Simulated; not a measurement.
# ZnPb2N2: which structure is lowest, part 3 of 4

2 trial structures of ZnPb2N2 are relaxed, then compared.

DFT PBE, scalar-relativistic, plane waves, PAW. The steps go on from the part before.

## Step 6: Full relaxation (candidate B)

Input file input.yaml:

```yaml
crystal:
  lattice:
    - [3.64673137, 0.0, 0.0]
    - [0.0, 11.48220362, 0.0]
    - [0.0, 0.0, 6.60781603]
  atoms:
    - { symbol: Zn, position: [0.5, 0.5, 0.61809044] }
    - { symbol: Zn, position: [0.0, 0.0, 0.38190956] }
    - { symbol: Pb, position: [0.5, 0.73640502, 0.26868962] }
    - { symbol: Pb, position: [0.5, 0.26359498, 0.26868962] }
    - { symbol: Pb, position: [0.0, 0.76359498, 0.73131038] }
    - { symbol: Pb, position: [0.0, 0.23640502, 0.73131038] }
    - { symbol: "N", position: [0.5, 0.34064436, 0.60283855] }
    - { symbol: "N", position: [0.5, 0.65935564, 0.60283855] }
    - { symbol: "N", position: [0.0, 0.15935564, 0.39716145] }
    - { symbol: "N", position: [0.0, 0.84064436, 0.39716145] }
basis:
  ecutwfc: 420
kpoints:
  mp_grid: { grid: [8, 4, 4] }
hamiltonian:
  xc: pbe
scf:
  occupations: { method: gaussian, width: 0.02 }
output:
  forces: true
  stress: true
  eigenvalues: true
relax:
  adjacent_minimum: "off"
  f_tol: 0.01
  max_steps: 80
  cell: { stress_tol: 0.05 }
```

The run is started by

```sh
> dft run input.yaml --threads 1 --pin off --max-ram 2560MiB --backend cpu --events-out ev --progress --plain --runs-dir out
```

Standard output:

```text
Warning: RAYON_NUM_THREADS=1 ignored (pool sized by the plan → 1); use --threads N
Engine: dft, x86_64-unknown-linux-gnu
Pseudopotentials: kind: paw
Pseudopotential: Zn, paw, valence charge 12, recommended cutoff 420 eV (normal), Zn.paw
Pseudopotential: Pb, paw, valence charge 14, recommended cutoff 420 eV (normal), Pb.paw
Pseudopotential: N, paw, valence charge 5, recommended cutoff 420 eV (normal), N.paw
Functional definition: PBE
  parameter kappa = 0.804
  parameter beta = 0.06672455060314922
  exchange = pbe_x(kappa = kappa, mu = beta*pi^2/3)
  correlation = pbe_c(beta = beta)
Crystal: 10 atoms, lattice volume = 276.686 Å³
Basis set: ecut = 420 eV, 5389 PW (Γ), exchange–correlation on 50×160×90 points (8 copies of the dense FFT grid, shifted against one another)
Bands: 60, of which v1, the nominal top of the filled ones, is band 50 counted from 1 (49 counted from 0)
Symmetry: 8 space group operations
Space group: Pmmn (ITA 59), of the structure as read, at distance tolerance 6.5e-5 Å
k-points: 45 of 128
Non-local potential: Zn, projectors of the file, l = 0: 2, l = 1: 2, l = 2: 3, l = 3: 1
Non-local potential: Pb, projectors of the file, l = 0: 2, l = 1: 2, l = 2: 2, l = 3: 2
Non-local potential: N, projectors of the file, l = 0: 2, l = 1: 2, l = 2: 1
PAW form: soft (Blöchl's): semilocal exchange-correlation on the pseudo side does not see the compensation charge
PAW one-centre angular grid: Zn, 590 points (default); XC on 64 Gauss nodes
PAW one-centre angular grid: Pb, 590 points (default); XC on 64 Gauss nodes
PAW one-centre angular grid: N, 110 points (default); XC on 64 Gauss nodes
Initial density: superposition of atomic densities (neutral atoms: chi_scale 0, normalization atom), corrected by the library's trained network
Initial wavefunctions: pseudopotential atomic-orbital guess
Functional: x = pbe(κ = 0.804, μ = 0.2195149727645171), c = pbe(β = 0.06672455060314922)
SCF iter   1: F=—  HF=-55795.899928 eV  |F-HF|=—  |Δ(HF+E_count)|=         —  Δρ=4.38e-3  dr2=4.19e-2  ethr=1.77e-3  ⟨swp⟩=7.8  Hψ=11704  notcnv=0  defer=7
preconditioner: auto → Resta (q_TF=auto, 2.303 Å⁻¹)  ε∞=3.9  [insulator: Δε(μ)=0.662 eV  Ē_g=13.190 eV  σ=0.020 eV  W_gap=1.00  n_scr=62 (ndim 8)  ℏωp=22.3 eV  f_vac=0.229  D(μ)=0.00/eV (n_scr^D=0)  ε∞_Penn≈3.9]
SCF iter   2: F=—  HF=-55795.897955 eV  |F-HF|=—  |Δ(HF+E_count)|=   1.97e-3  Δρ=2.18e-3  dr2=1.04e-2  ethr=4.19e-5  ⟨swp⟩=2.9  Hψ=4799  notcnv=0  defer=157
SCF iter   3: F=—  HF=-55795.898188 eV  |F-HF|=—  |Δ(HF+E_count)|=   2.33e-4  Δρ=1.16e-3  dr2=3.65e-3  ethr=1.04e-5  ⟨swp⟩=2.0  Hψ=3987  notcnv=0  defer=157
SCF iter   4: F=—  HF=-55795.899120 eV  |F-HF|=—  |Δ(HF+E_count)|=   9.32e-4  Δρ=2.81e-4  dr2=3.16e-4  ethr=3.65e-6  ⟨swp⟩=2.0  Hψ=4147  notcnv=0  defer=157
SCF iter   5: F=—  HF=-55795.899506 eV  |F-HF|=—  |Δ(HF+E_count)|=   3.85e-4  Δρ=2.19e-4  dr2=1.25e-4  ethr=3.16e-7  ⟨swp⟩=2.0  Hψ=3879  notcnv=0  defer=157
SCF iter   6: F=—  HF=-55795.899635 eV  |F-HF|=—  |Δ(HF+E_count)|=   1.29e-4  Δρ=6.46e-5  dr2=1.67e-5  ethr=1.25e-7  ⟨swp⟩=2.0  Hψ=3806  notcnv=0  defer=157
SCF iter   7: F=—  HF=-55795.899317 eV  |F-HF|=—  |Δ(HF+E_count)|=   3.17e-4  Δρ=1.87e-5  dr2=1.84e-6  ethr=1.67e-8  ⟨swp⟩=2.0  Hψ=3893  notcnv=0  defer=157
SCF iter   8: F=—  HF=-55795.899323 eV  |F-HF|=—  |Δ(HF+E_count)|=   5.76e-6  Δρ=7.75e-6  dr2=2.61e-7  ethr=1.84e-9  ⟨swp⟩=2.0  Hψ=3727  notcnv=0  defer=157
SCF iter   9: F=-55795.899324 eV  HF=-55795.899324 eV  |F-HF|=2.46e-8  |Δ(HF+E_count)|=   5.39e-7  Δρ=1.53e-6  dr2=1.95e-8  ethr=1.00e-10  ⟨swp⟩=12.6  Hψ=13351  notcnv=0
SCF 1 converged in 9 iterations: F = -55795.899324 eV  dr2 = 1.95e-8
relax step   1: F+E_penalty+E_count = -55795.89932381 eV  Δ(F+E_penalty+E_count) = +0.000e0 eV  max|allowed force component| = 1.430e-1 eV/Å  Δτ_max = 0.0000 Å  P = -0.255 GPa  Ω = 276.686 Å³  (9 SCF iters, dr2 threshold 1.00e-7 eV, accepted)
Crystal: 10 atoms, lattice volume = 281.960 Å³
Basis set: ecut = 420 eV, 5481 PW (Γ), exchange–correlation on 50×160×90 points (8 copies of the dense FFT grid, shifted against one another)
Initial density: handed on by an earlier stage of this run
Initial wavefunctions: those handed on with the density
iter 1 solved again at ethr=1.41e-5 eV; its pass at ethr=3.10e-3 eV (dr2=1.41e-2 eV) is discarded
SCF iter   1: F=—  HF=-55795.895522 eV  |F-HF|=—  |Δ(HF+E_count)|=         —  Δρ=2.18e-3  dr2=1.44e-2  ethr=1.41e-5  ⟨swp⟩=3.7  Hψ=13431  notcnv=0
preconditioner: auto → Resta (q_TF=auto, 2.295 Å⁻¹)  ε∞=3.8  [insulator: Δε(μ)=0.655 eV  Ē_g=13.244 eV  σ=0.020 eV  W_gap=1.00  n_scr=62 (ndim 8)  ℏωp=22.1 eV  f_vac=0.242  D(μ)=0.00/eV (n_scr^D=0)  ε∞_Penn≈3.8]
SCF iter   2: F=—  HF=-55795.892345 eV  |F-HF|=—  |Δ(HF+E_count)|=   3.18e-3  Δρ=1.25e-3  dr2=3.76e-3  ethr=1.41e-5  ⟨swp⟩=3.2  Hψ=5371  notcnv=0
SCF iter   3: F=—  HF=-55795.892011 eV  |F-HF|=—  |Δ(HF+E_count)|=   3.33e-4  Δρ=7.04e-4  dr2=9.48e-4  ethr=3.76e-6  ⟨swp⟩=3.1  Hψ=5398  notcnv=0
SCF iter   4: F=—  HF=-55795.891306 eV  |F-HF|=—  |Δ(HF+E_count)|=   7.05e-4  Δρ=2.01e-4  dr2=1.07e-4  ethr=9.48e-7  ⟨swp⟩=2.0  Hψ=4134  notcnv=0
SCF iter   5: F=—  HF=-55795.891324 eV  |F-HF|=—  |Δ(HF+E_count)|=   1.79e-5  Δρ=6.44e-5  dr2=1.92e-5  ethr=1.07e-7  ⟨swp⟩=2.0  Hψ=3867  notcnv=0
SCF iter   6: F=—  HF=-55795.891332 eV  |F-HF|=—  |Δ(HF+E_count)|=   8.33e-6  Δρ=4.63e-5  dr2=9.20e-6  ethr=1.92e-8  ⟨swp⟩=2.0  Hψ=4031  notcnv=0
SCF iter   7: F=-55795.891336 eV  HF=-55795.891335 eV  |F-HF|=1.01e-6  |Δ(HF+E_count)|=   2.52e-6  Δρ=1.05e-5  dr2=7.06e-7  ethr=1.00e-9  ⟨swp⟩=6.7  Hψ=13005  notcnv=0
SCF 2 converged in 7 iterations: F = -55795.891336 eV  dr2 = 7.06e-7
relax step   2: F+E_penalty+E_count = -55795.89133593 eV  Δ(F+E_penalty+E_count) = +7.988e-3 eV  max|allowed force component| = 2.272e-1 eV/Å  Δτ_max = 0.0462 Å  P = +0.156 GPa  Ω = 281.960 Å³  energy of the carried Pulay correction = -5.001e-3 eV  (7 SCF iters, dr2 threshold 1.00e-6 eV, rejected (line search))
Crystal: 10 atoms, lattice volume = 278.296 Å³
Basis set: ecut = 420 eV, 5413 PW (Γ), exchange–correlation on 50×160×90 points (8 copies of the dense FFT grid, shifted against one another)
iter 1 solved again at ethr=6.30e-6 eV; its pass at ethr=3.10e-3 eV (dr2=6.30e-3 eV) is discarded
SCF iter   1: F=—  HF=-55795.906693 eV  |F-HF|=—  |Δ(HF+E_count)|=         —  Δρ=1.42e-3  dr2=6.67e-3  ethr=6.30e-6  ⟨swp⟩=3.5  Hψ=12972  notcnv=0
preconditioner: auto → Resta (q_TF=auto, 2.300 Å⁻¹)  ε∞=3.8  [insulator: Δε(μ)=0.643 eV  Ē_g=13.210 eV  σ=0.020 eV  W_gap=1.00  n_scr=62 (ndim 8)  ℏωp=22.3 eV  f_vac=0.232  D(μ)=0.00/eV (n_scr^D=0)  ε∞_Penn≈3.8]
SCF iter   2: F=—  HF=-55795.905238 eV  |F-HF|=—  |Δ(HF+E_count)|=   1.46e-3  Δρ=9.02e-4  dr2=1.72e-3  ethr=6.30e-6  ⟨swp⟩=2.4  Hψ=3807  notcnv=0
SCF iter   3: F=—  HF=-55795.905062 eV  |F-HF|=—  |Δ(HF+E_count)|=   1.75e-4  Δρ=4.94e-4  dr2=9.48e-4  ethr=1.72e-6  ⟨swp⟩=2.0  Hψ=4131  notcnv=0
SCF iter   4: F=—  HF=-55795.904897 eV  |F-HF|=—  |Δ(HF+E_count)|=   1.66e-4  Δρ=1.13e-4  dr2=4.22e-5  ethr=9.48e-7  ⟨swp⟩=2.0  Hψ=3701  notcnv=0
SCF iter   5: F=—  HF=-55795.904693 eV  |F-HF|=—  |Δ(HF+E_count)|=   2.03e-4  Δρ=4.31e-5  dr2=5.96e-6  ethr=4.22e-8  ⟨swp⟩=2.0  Hψ=3870  notcnv=0
SCF iter   6: F=—  HF=-55795.904542 eV  |F-HF|=—  |Δ(HF+E_count)|=   1.51e-4  Δρ=3.18e-5  dr2=2.94e-6  ethr=5.96e-9  ⟨swp⟩=2.0  Hψ=4004  notcnv=0
SCF iter   7: F=—  HF=-55795.904543 eV  |F-HF|=—  |Δ(HF+E_count)|=   8.04e-7  Δρ=1.02e-5  dr2=5.22e-7  ethr=2.94e-9  ⟨swp⟩=2.0  Hψ=3853  notcnv=0
SCF iter   8: F=—  HF=-55795.904543 eV  |F-HF|=—  |Δ(HF+E_count)|=   5.97e-7  Δρ=2.66e-6  dr2=4.69e-8  ethr=5.22e-10  ⟨swp⟩=2.0  Hψ=3833  notcnv=0
SCF iter   9: F=—  HF=-55795.904543 eV  |F-HF|=—  |Δ(HF+E_count)|=   9.80e-8  Δρ=6.48e-7  dr2=1.88e-9  ethr=4.69e-11  ⟨swp⟩=2.0  Hψ=3870  notcnv=0
SCF iter  10: F=—  HF=-55795.904543 eV  |F-HF|=—  |Δ(HF+E_count)|=   5.75e-9  Δρ=1.50e-7  dr2=1.20e-10  ethr=1.88e-12  ⟨swp⟩=2.5  Hψ=4726  notcnv=0
SCF iter  11: F=-55795.904543 eV  HF=-55795.904543 eV  |F-HF|=5.82e-11  |Δ(HF+E_count)|=  3.49e-10  Δρ=5.02e-8  dr2=1.53e-11  ethr=1.00e-12  ⟨swp⟩=6.6  Hψ=10324  notcnv=0
SCF 3 converged in 11 iterations: F = -55795.904543 eV  dr2 = 1.53e-11
relax step   3: F+E_penalty+E_count = -55795.90454337 eV  Δ(F+E_penalty+E_count) = -5.220e-3 eV  max|allowed force component| = 5.600e-2 eV/Å  Δτ_max = 0.0160 Å  P = -0.023 GPa  Ω = 278.296 Å³  energy of the carried Pulay correction = -1.537e-3 eV  (11 SCF iters, accepted)
[... 13 lines left out ...]
relax step   4: F+E_penalty+E_count = -55795.90025802 eV  Δ(F+E_penalty+E_count) = +4.285e-3 eV  max|allowed force component| = 3.930e-2 eV/Å  Δτ_max = 0.0687 Å  P = -0.095 GPa  Ω = 286.655 Å³  energy of the carried Pulay correction = -9.374e-3 eV  (8 SCF iters, dr2 threshold 1.96e-7 eV, accepted)
[... 13 lines left out ...]
relax step   5: F+E_penalty+E_count = -55795.90276328 eV  Δ(F+E_penalty+E_count) = -2.505e-3 eV  max|allowed force component| = 1.880e-2 eV/Å  Δτ_max = 0.0209 Å  P = +0.066 GPa  Ω = 285.113 Å³  energy of the carried Pulay correction = -7.946e-3 eV  (8 SCF iters, dr2 threshold 9.66e-8 eV, accepted)
[... 11 lines left out ...]
relax step   6: F+E_penalty+E_count = -55795.90275002 eV  Δ(F+E_penalty+E_count) = +1.326e-5 eV  max|allowed force component| = 5.674e-3 eV/Å  Δτ_max = 0.0068 Å  P = +0.004 GPa  Ω = 285.363 Å³  energy of the carried Pulay correction = -8.177e-3 eV  (7 SCF iters, dr2 threshold 2.21e-8 eV, accepted)
[... 16 lines left out ...]
relax step   7: F+E_penalty+E_count = -55795.91279482 eV  Δ(F+E_penalty+E_count) = -1.004e-2 eV  max|allowed force component| = 5.663e-3 eV/Å  Δτ_max = 0.0000 Å  P = +0.049 GPa  Ω = 285.363 Å³  stress off target by 8.34e-2 GPa  SCF on the basis re-selected at this cell (its energy is not comparable with the rows above)  (10 SCF iters)
[... 14 lines left out ...]
relax step   8: F+E_penalty+E_count = -55795.91170550 eV  Δ(F+E_penalty+E_count) = +1.089e-3 eV  max|allowed force component| = 2.239e-3 eV/Å  Δτ_max = 0.0082 Å  P = +0.012 GPa  Ω = 287.121 Å³  energy of the carried Pulay correction = -1.655e-3 eV  (8 SCF iters, dr2 threshold 1.74e-8 eV, accepted)
[... 15 lines left out ...]
relax step   9: F+E_penalty+E_count = -55795.91037083 eV  Δ(F+E_penalty+E_count) = +1.335e-3 eV  max|allowed force component| = 3.788e-3 eV/Å  Δτ_max = 0.0116 Å  P = +0.007 GPa  Ω = 288.706 Å³  energy of the carried Pulay correction = -3.176e-3 eV  (10 SCF iters, accepted)
iter 1 solved again at ethr=1.96e-7 eV; its pass at ethr=3.10e-3 eV (dr2=1.96e-4 eV) is discarded
SCF iter   1: F=—  HF=-55795.909804 eV  |F-HF|=—  |Δ(HF+E_count)|=         —  Δρ=1.24e-4  dr2=2.21e-6  ethr=1.96e-7  ⟨swp⟩=3.9  Hψ=20246  notcnv=0
preconditioner: auto → Resta (q_TF=auto, 2.286 Å⁻¹)  ε∞=3.7  [insulator: Δε(μ)=0.692 eV  Ē_g=13.198 eV  σ=0.020 eV  W_gap=1.00  n_scr=62 (ndim 8)  ℏωp=21.9 eV  f_vac=0.253  D(μ)=0.00/eV (n_scr^D=0)  ε∞_Penn≈3.7]
SCF iter   2: F=—  HF=-55795.912361 eV  |F-HF|=—  |Δ(HF+E_count)|=   2.56e-3  Δρ=6.24e-5  dr2=5.30e-7  ethr=2.21e-9  ⟨swp⟩=3.0  Hψ=6179  notcnv=0
SCF iter   3: F=—  HF=-55795.913541 eV  |F-HF|=—  |Δ(HF+E_count)|=   1.18e-3  Δρ=2.11e-5  dr2=8.28e-8  ethr=5.30e-10  ⟨swp⟩=3.0  Hψ=4551  notcnv=0
SCF iter   4: F=—  HF=-55795.913710 eV  |F-HF|=—  |Δ(HF+E_count)|=   1.69e-4  Δρ=3.62e-6  dr2=2.49e-8  ethr=8.28e-11  ⟨swp⟩=2.5  Hψ=4117  notcnv=0
SCF iter   5: F=—  HF=-55795.913712 eV  |F-HF|=—  |Δ(HF+E_count)|=   1.91e-6  Δρ=1.19e-6  dr2=3.30e-9  ethr=2.49e-11  ⟨swp⟩=2.0  Hψ=3908  notcnv=0
SCF iter   6: F=—  HF=-55795.913712 eV  |F-HF|=—  |Δ(HF+E_count)|=   8.67e-8  Δρ=4.65e-7  dr2=1.27e-9  ethr=3.30e-12  ⟨swp⟩=2.0  Hψ=3870  notcnv=0
SCF iter   7: F=—  HF=-55795.913712 eV  |F-HF|=—  |Δ(HF+E_count)|=   1.53e-8  Δρ=2.03e-7  dr2=3.42e-10  ethr=1.27e-12  ⟨swp⟩=2.0  Hψ=3806  notcnv=0
SCF iter   8: F=-55795.913712 eV  HF=-55795.913712 eV  |F-HF|=3.86e-10  |Δ(HF+E_count)|=   1.99e-9  Δρ=8.90e-8  dr2=7.56e-11  ethr=1.00e-12  ⟨swp⟩=5.3  Hψ=9285  notcnv=0
SCF 10 converged in 8 iterations: F = -55795.913712 eV  dr2 = 7.56e-11
relax step  10: F+E_penalty+E_count = -55795.91371231 eV  Δ(F+E_penalty+E_count) = -3.341e-3 eV  max|allowed force component| = 3.847e-3 eV/Å  Δτ_max = 0.0000 Å  P = +0.014 GPa  Ω = 288.706 Å³  stress off target by 2.78e-2 GPa  SCF on the basis re-selected at this cell (its energy is not comparable with the rows above)  (8 SCF iters)
basis re-selected at this cell: Δ(F+E_penalty+E_count) = -3.341e-3 eV, ΔP = +0.007 GPa vs the last step (what re-selecting the basis moved, of the pressure what is left beyond the Pulay correction that the steps carried, after the strain that the cell walked since its last selection, with what the two solves' SCF thresholds leave and, on support functions, any second-order correction that the steps lacked; it is no measure of the basis error at this ecutwfc). This SCF's stress stands 2.78e-2 GPa from its target on what of the cell is left free (relax.cell.stress_tol is 5.00e-2 GPa) and its largest allowed force component is 3.85e-3 eV/Å (relax.f_tol is 1.00e-2 eV/Å): within both
SCF converged after 8 iterations
Free energy (F): -55795.913712 eV
Harris-Foulkes:  -55795.913712 eV  (|F-HF|=3.86e-10)
Internal energy: -55795.913712 eV  (E = F + TS)
E sigma→0 (E₀):  -55795.913712 eV
Fermi energy:    5.399261 eV
--- Per-component energies (eV) ---
  E_band       = -522.981885
  E_kinetic    = 1927.809000
  E_local      = -13163.293050  (includes V_loc(G=0)·N_el)
  E_nonlocal   = 2804.822420
  E_hartree    = 5518.354062
  E_xc         = -1392.526735
  E_vxc        = -931.757246  (∫ρ·V_xc dr)
  E_paw        = -45780.315966  (= ΣΔE_a)
  E_vpaw       = -2197.270124  (= ΣTr[D̂ρ^β])
  E_aug_tail   = -0.000242  (compensation charges beyond the density's cutoff)
  E_ewald      = -5710.763200
  E_smearing   = -0.000000  (= −TS)
  E_closure    = -0.000000  (closes the sum)
  Σ components = -55795.913712   (vs F -55795.913712, Δ=0.00e0)
--- Forces (eV/Å), atoms counted from 1 ---
  atom   1  Zn     0.00000000    -0.00000000    -0.00141081
  atom   2  Zn     0.00000000     0.00000000     0.00141081
  atom   3  Pb     0.00000000    -0.00083817    -0.00267877
  atom   4  Pb     0.00000000     0.00083817    -0.00267877
  atom   5  Pb     0.00000000     0.00083817     0.00267877
  atom   6  Pb     0.00000000    -0.00083817     0.00267877
  atom   7  N      0.00000000     0.00384716     0.00020943
  atom   8  N      0.00000000    -0.00384716     0.00020943
  atom   9  N      0.00000000    -0.00384716    -0.00020943
  atom  10  N      0.00000000     0.00384716    -0.00020943
  max |Σ_I F_I| component: 2.71e-20 eV/Å
--- Stress (GPa, compression-positive) ---
        0.008378       0.000000       0.000000
        0.000000       0.006181      -0.000000
        0.000000      -0.000000       0.027833
  P = ⅓ Tr σ = 0.0141 GPa (0.141 kbar)
--- Band table (eV; the first three rows and the last of 45) ---
  k-point 0: bands = ["-11.8793", "-11.8509", "-11.5810", "-11.5778", "-11.4482", "-11.4450", "-11.4449", "-11.4447", "-11.4362", "-11.4361", "-11.4264", "-11.4262", "-11.3976", "-11.3975", "-11.3412", "-11.3401", "-11.3308", "-11.3305", "-11.2555", "-11.2555", "-9.9365", "-9.5862", "-8.4263", "-7.8270", "-3.5031", "-3.0777", "-2.9653", "-2.1150", "-2.0126", "-1.9952", "-1.9574", "-1.9446", "-1.8968", "-1.8781", "-1.8778", "-1.7712", "-1.6969", "-0.8243", "0.5886", "1.3596", "1.4588", "1.9588", "2.5899", "3.0649", "3.2091", "3.2979", "3.5533", "4.1127", "4.3372", "5.0516", "5.7684", "6.4402", "6.6074", "7.9023", "8.0931", "8.1126", "8.4536", "8.9034", "9.3822", "10.2441"]
  k-point 1: bands = ["-11.8775", "-11.8491", "-11.5801", "-11.5769", "-11.4494", "-11.4463", "-11.4370", "-11.4364", "-11.4356", "-11.4355", "-11.4232", "-11.4230", "-11.3946", "-11.3945", "-11.3448", "-11.3438", "-11.3346", "-11.3343", "-11.2625", "-11.2625", "-9.9321", "-9.5808", "-8.4325", "-7.8362", "-3.4882", "-3.2249", "-3.1377", "-2.0876", "-2.0125", "-1.9953", "-1.9569", "-1.9471", "-1.8781", "-1.8778", "-1.8228", "-1.7917", "-1.6412", "-0.6725", "0.8778", "1.4589", "1.6750", "1.9080", "2.6019", "3.0782", "3.1936", "3.2826", "3.5466", "4.1047", "4.1420", "4.7351", "5.7474", "6.5248", "6.5505", "7.3599", "7.8956", "7.9555", "8.3214", "9.1726", "9.5305", "9.7249"]
  k-point 2: bands = ["-11.8757", "-11.8473", "-11.5795", "-11.5764", "-11.4481", "-11.4445", "-11.4349", "-11.4348", "-11.4304", "-11.4302", "-11.4210", "-11.4208", "-11.3902", "-11.3901", "-11.3480", "-11.3472", "-11.3396", "-11.3393", "-11.2703", "-11.2703", "-9.9276", "-9.5754", "-8.4389", "-7.8456", "-3.4207", "-3.4076", "-3.2713", "-2.0795", "-2.0123", "-1.9953", "-1.9563", "-1.9493", "-1.8782", "-1.8778", "-1.8021", "-1.7926", "-1.5655", "-0.5744", "1.3167", "1.4277", "1.8600", "2.1010", "2.6142", "3.0917", "3.1843", "3.3074", "3.5399", "3.7527", "4.0964", "4.1891", "6.1084", "6.2910", "6.6846", "6.9163", "7.6308", "7.8958", "8.3325", "8.7362", "9.6953", "10.0363"]
  k-point 44: bands = ["-11.8569", "-11.8569", "-11.8264", "-11.8264", "-11.4754", "-11.4754", "-11.4750", "-11.4750", "-11.4160", "-11.4160", "-11.4156", "-11.4156", "-11.3507", "-11.3507", "-11.3503", "-11.3503", "-11.2417", "-11.2417", "-11.2416", "-11.2416", "-8.4847", "-8.4847", "-7.9651", "-7.9651", "-3.1563", "-3.1563", "-2.7399", "-2.7399", "-2.0806", "-2.0806", "-1.9873", "-1.9873", "-1.9245", "-1.9245", "-1.8608", "-1.8608", "-1.5884", "-1.5884", "1.0608", "1.0608", "1.3977", "1.3977", "2.5954", "2.5954", "2.7158", "2.7158", "3.7262", "3.7262", "3.7922", "3.7922", "6.4905", "6.4905", "6.8662", "6.8662", "7.7985", "7.7985", "8.7063", "8.7063", "9.6453", "9.6453"]
--- Relaxed structure (8 steps of the walk, 7 accepted, 2 SCFs on fresh bases) ---
  F+E_penalty+E_count = -55795.91371231 eV   max|allowed force component| = 3.847e-3 eV/Å   (the final SCF, on the basis selected at the relaxed cell)
  cell:  # Å, volume = 288.7062 Å³
    - [3.6566987591466678, 0.0, 0.0]
    - [0.0, 11.543667474629864, 0.0]
    - [0.0, 0.0, 6.839480608543276]
  atoms:
    - { symbol: Zn, position: [0.5, 0.49999999999999994, 0.6037074299097075] }
    - { symbol: Zn, position: [7.756835694258316e-36, -9.442457287528094e-21, 0.39629257009029273] }
    - { symbol: Pb, position: [0.5, 0.7411943370767818, 0.27701156531701254] }
    - { symbol: Pb, position: [0.5, 0.25880566292321816, 0.27701156531701254] }
    - { symbol: Pb, position: [7.756835694258316e-36, 0.7588056629232183, 0.7229884346829875] }
    - { symbol: Pb, position: [-1.782421819106166e-35, 0.24119433707678176, 0.7229884346829875] }
    - { symbol: N, position: [0.5, 0.3421947111737043, 0.5936102886511917] }
    - { symbol: N, position: [0.5, 0.6578052888262957, 0.5936102886511917] }
    - { symbol: N, position: [7.756835694258316e-36, 0.15780528882629574, 0.4063897113488084] }
    - { symbol: N, position: [7.756835694258316e-36, 0.8421947111737043, 0.4063897113488084] }
```

Run time: 8.9 min. Hardware: 1 thread of Intel Xeon Platinum 8375C at 2.90GHz (Ice Lake), shared host; peak memory 0.9 GiB.

Relaxation path:

| step | E - E(step 1) (eV/cell) | largest force component (eV/Å) | pressure (GPa) | volume (Å³) |
| --- | --- | --- | --- | --- |
| 1 | 0.0000 | 0.1430 | -0.26 | 276.69 |
| 2 | 0.0080 | 0.2272 | 0.16 | 281.96 |
| 3 | -0.0052 | 0.0560 | -0.02 | 278.30 |
| 4 | -0.0009 | 0.0393 | -0.10 | 286.66 |
| 5 | -0.0034 | 0.0188 | 0.07 | 285.11 |
| 6 | -0.0034 | 0.0057 | 0.00 | 285.36 |
| 7 | -0.0135 | 0.0057 | 0.05 | 285.36 |
| 8 | -0.0124 | 0.0022 | 0.01 | 287.12 |
| 9 | -0.0110 | 0.0038 | 0.01 | 288.71 |
| 10 | -0.0144 | 0.0038 | 0.01 | 288.71 |

Step 1 is the start. Steps 7, 10 each repeat the geometry before them on a plane-wave basis chosen anew, so the energy can jump there without any move. Step 2 was tried and not accepted. The walk judges its steps with a correction for the finite basis (Pulay term) that this column leaves out, so accepted steps can climb here and lower ones be refused.

|  | before | after | change |
| --- | --- | --- | --- |
| a (Å) | 3.647 | 3.657 | +0.3 % |
| b (Å) | 11.482 | 11.544 | +0.5 % |
| c (Å) | 6.608 | 6.839 | +3.5 % |
| volume (Å³/atom) | 27.67 | 28.87 | +4.3 % |
| shortest distance (Å) | 1.833 | 1.823 | -0.5 % |
| space group (0.01 Å) | Pmmn | Pmmn | same |

The run keeps the 8 symmetry operations of the start, so it could not have lowered the symmetry.

[end of part 3 of 4]
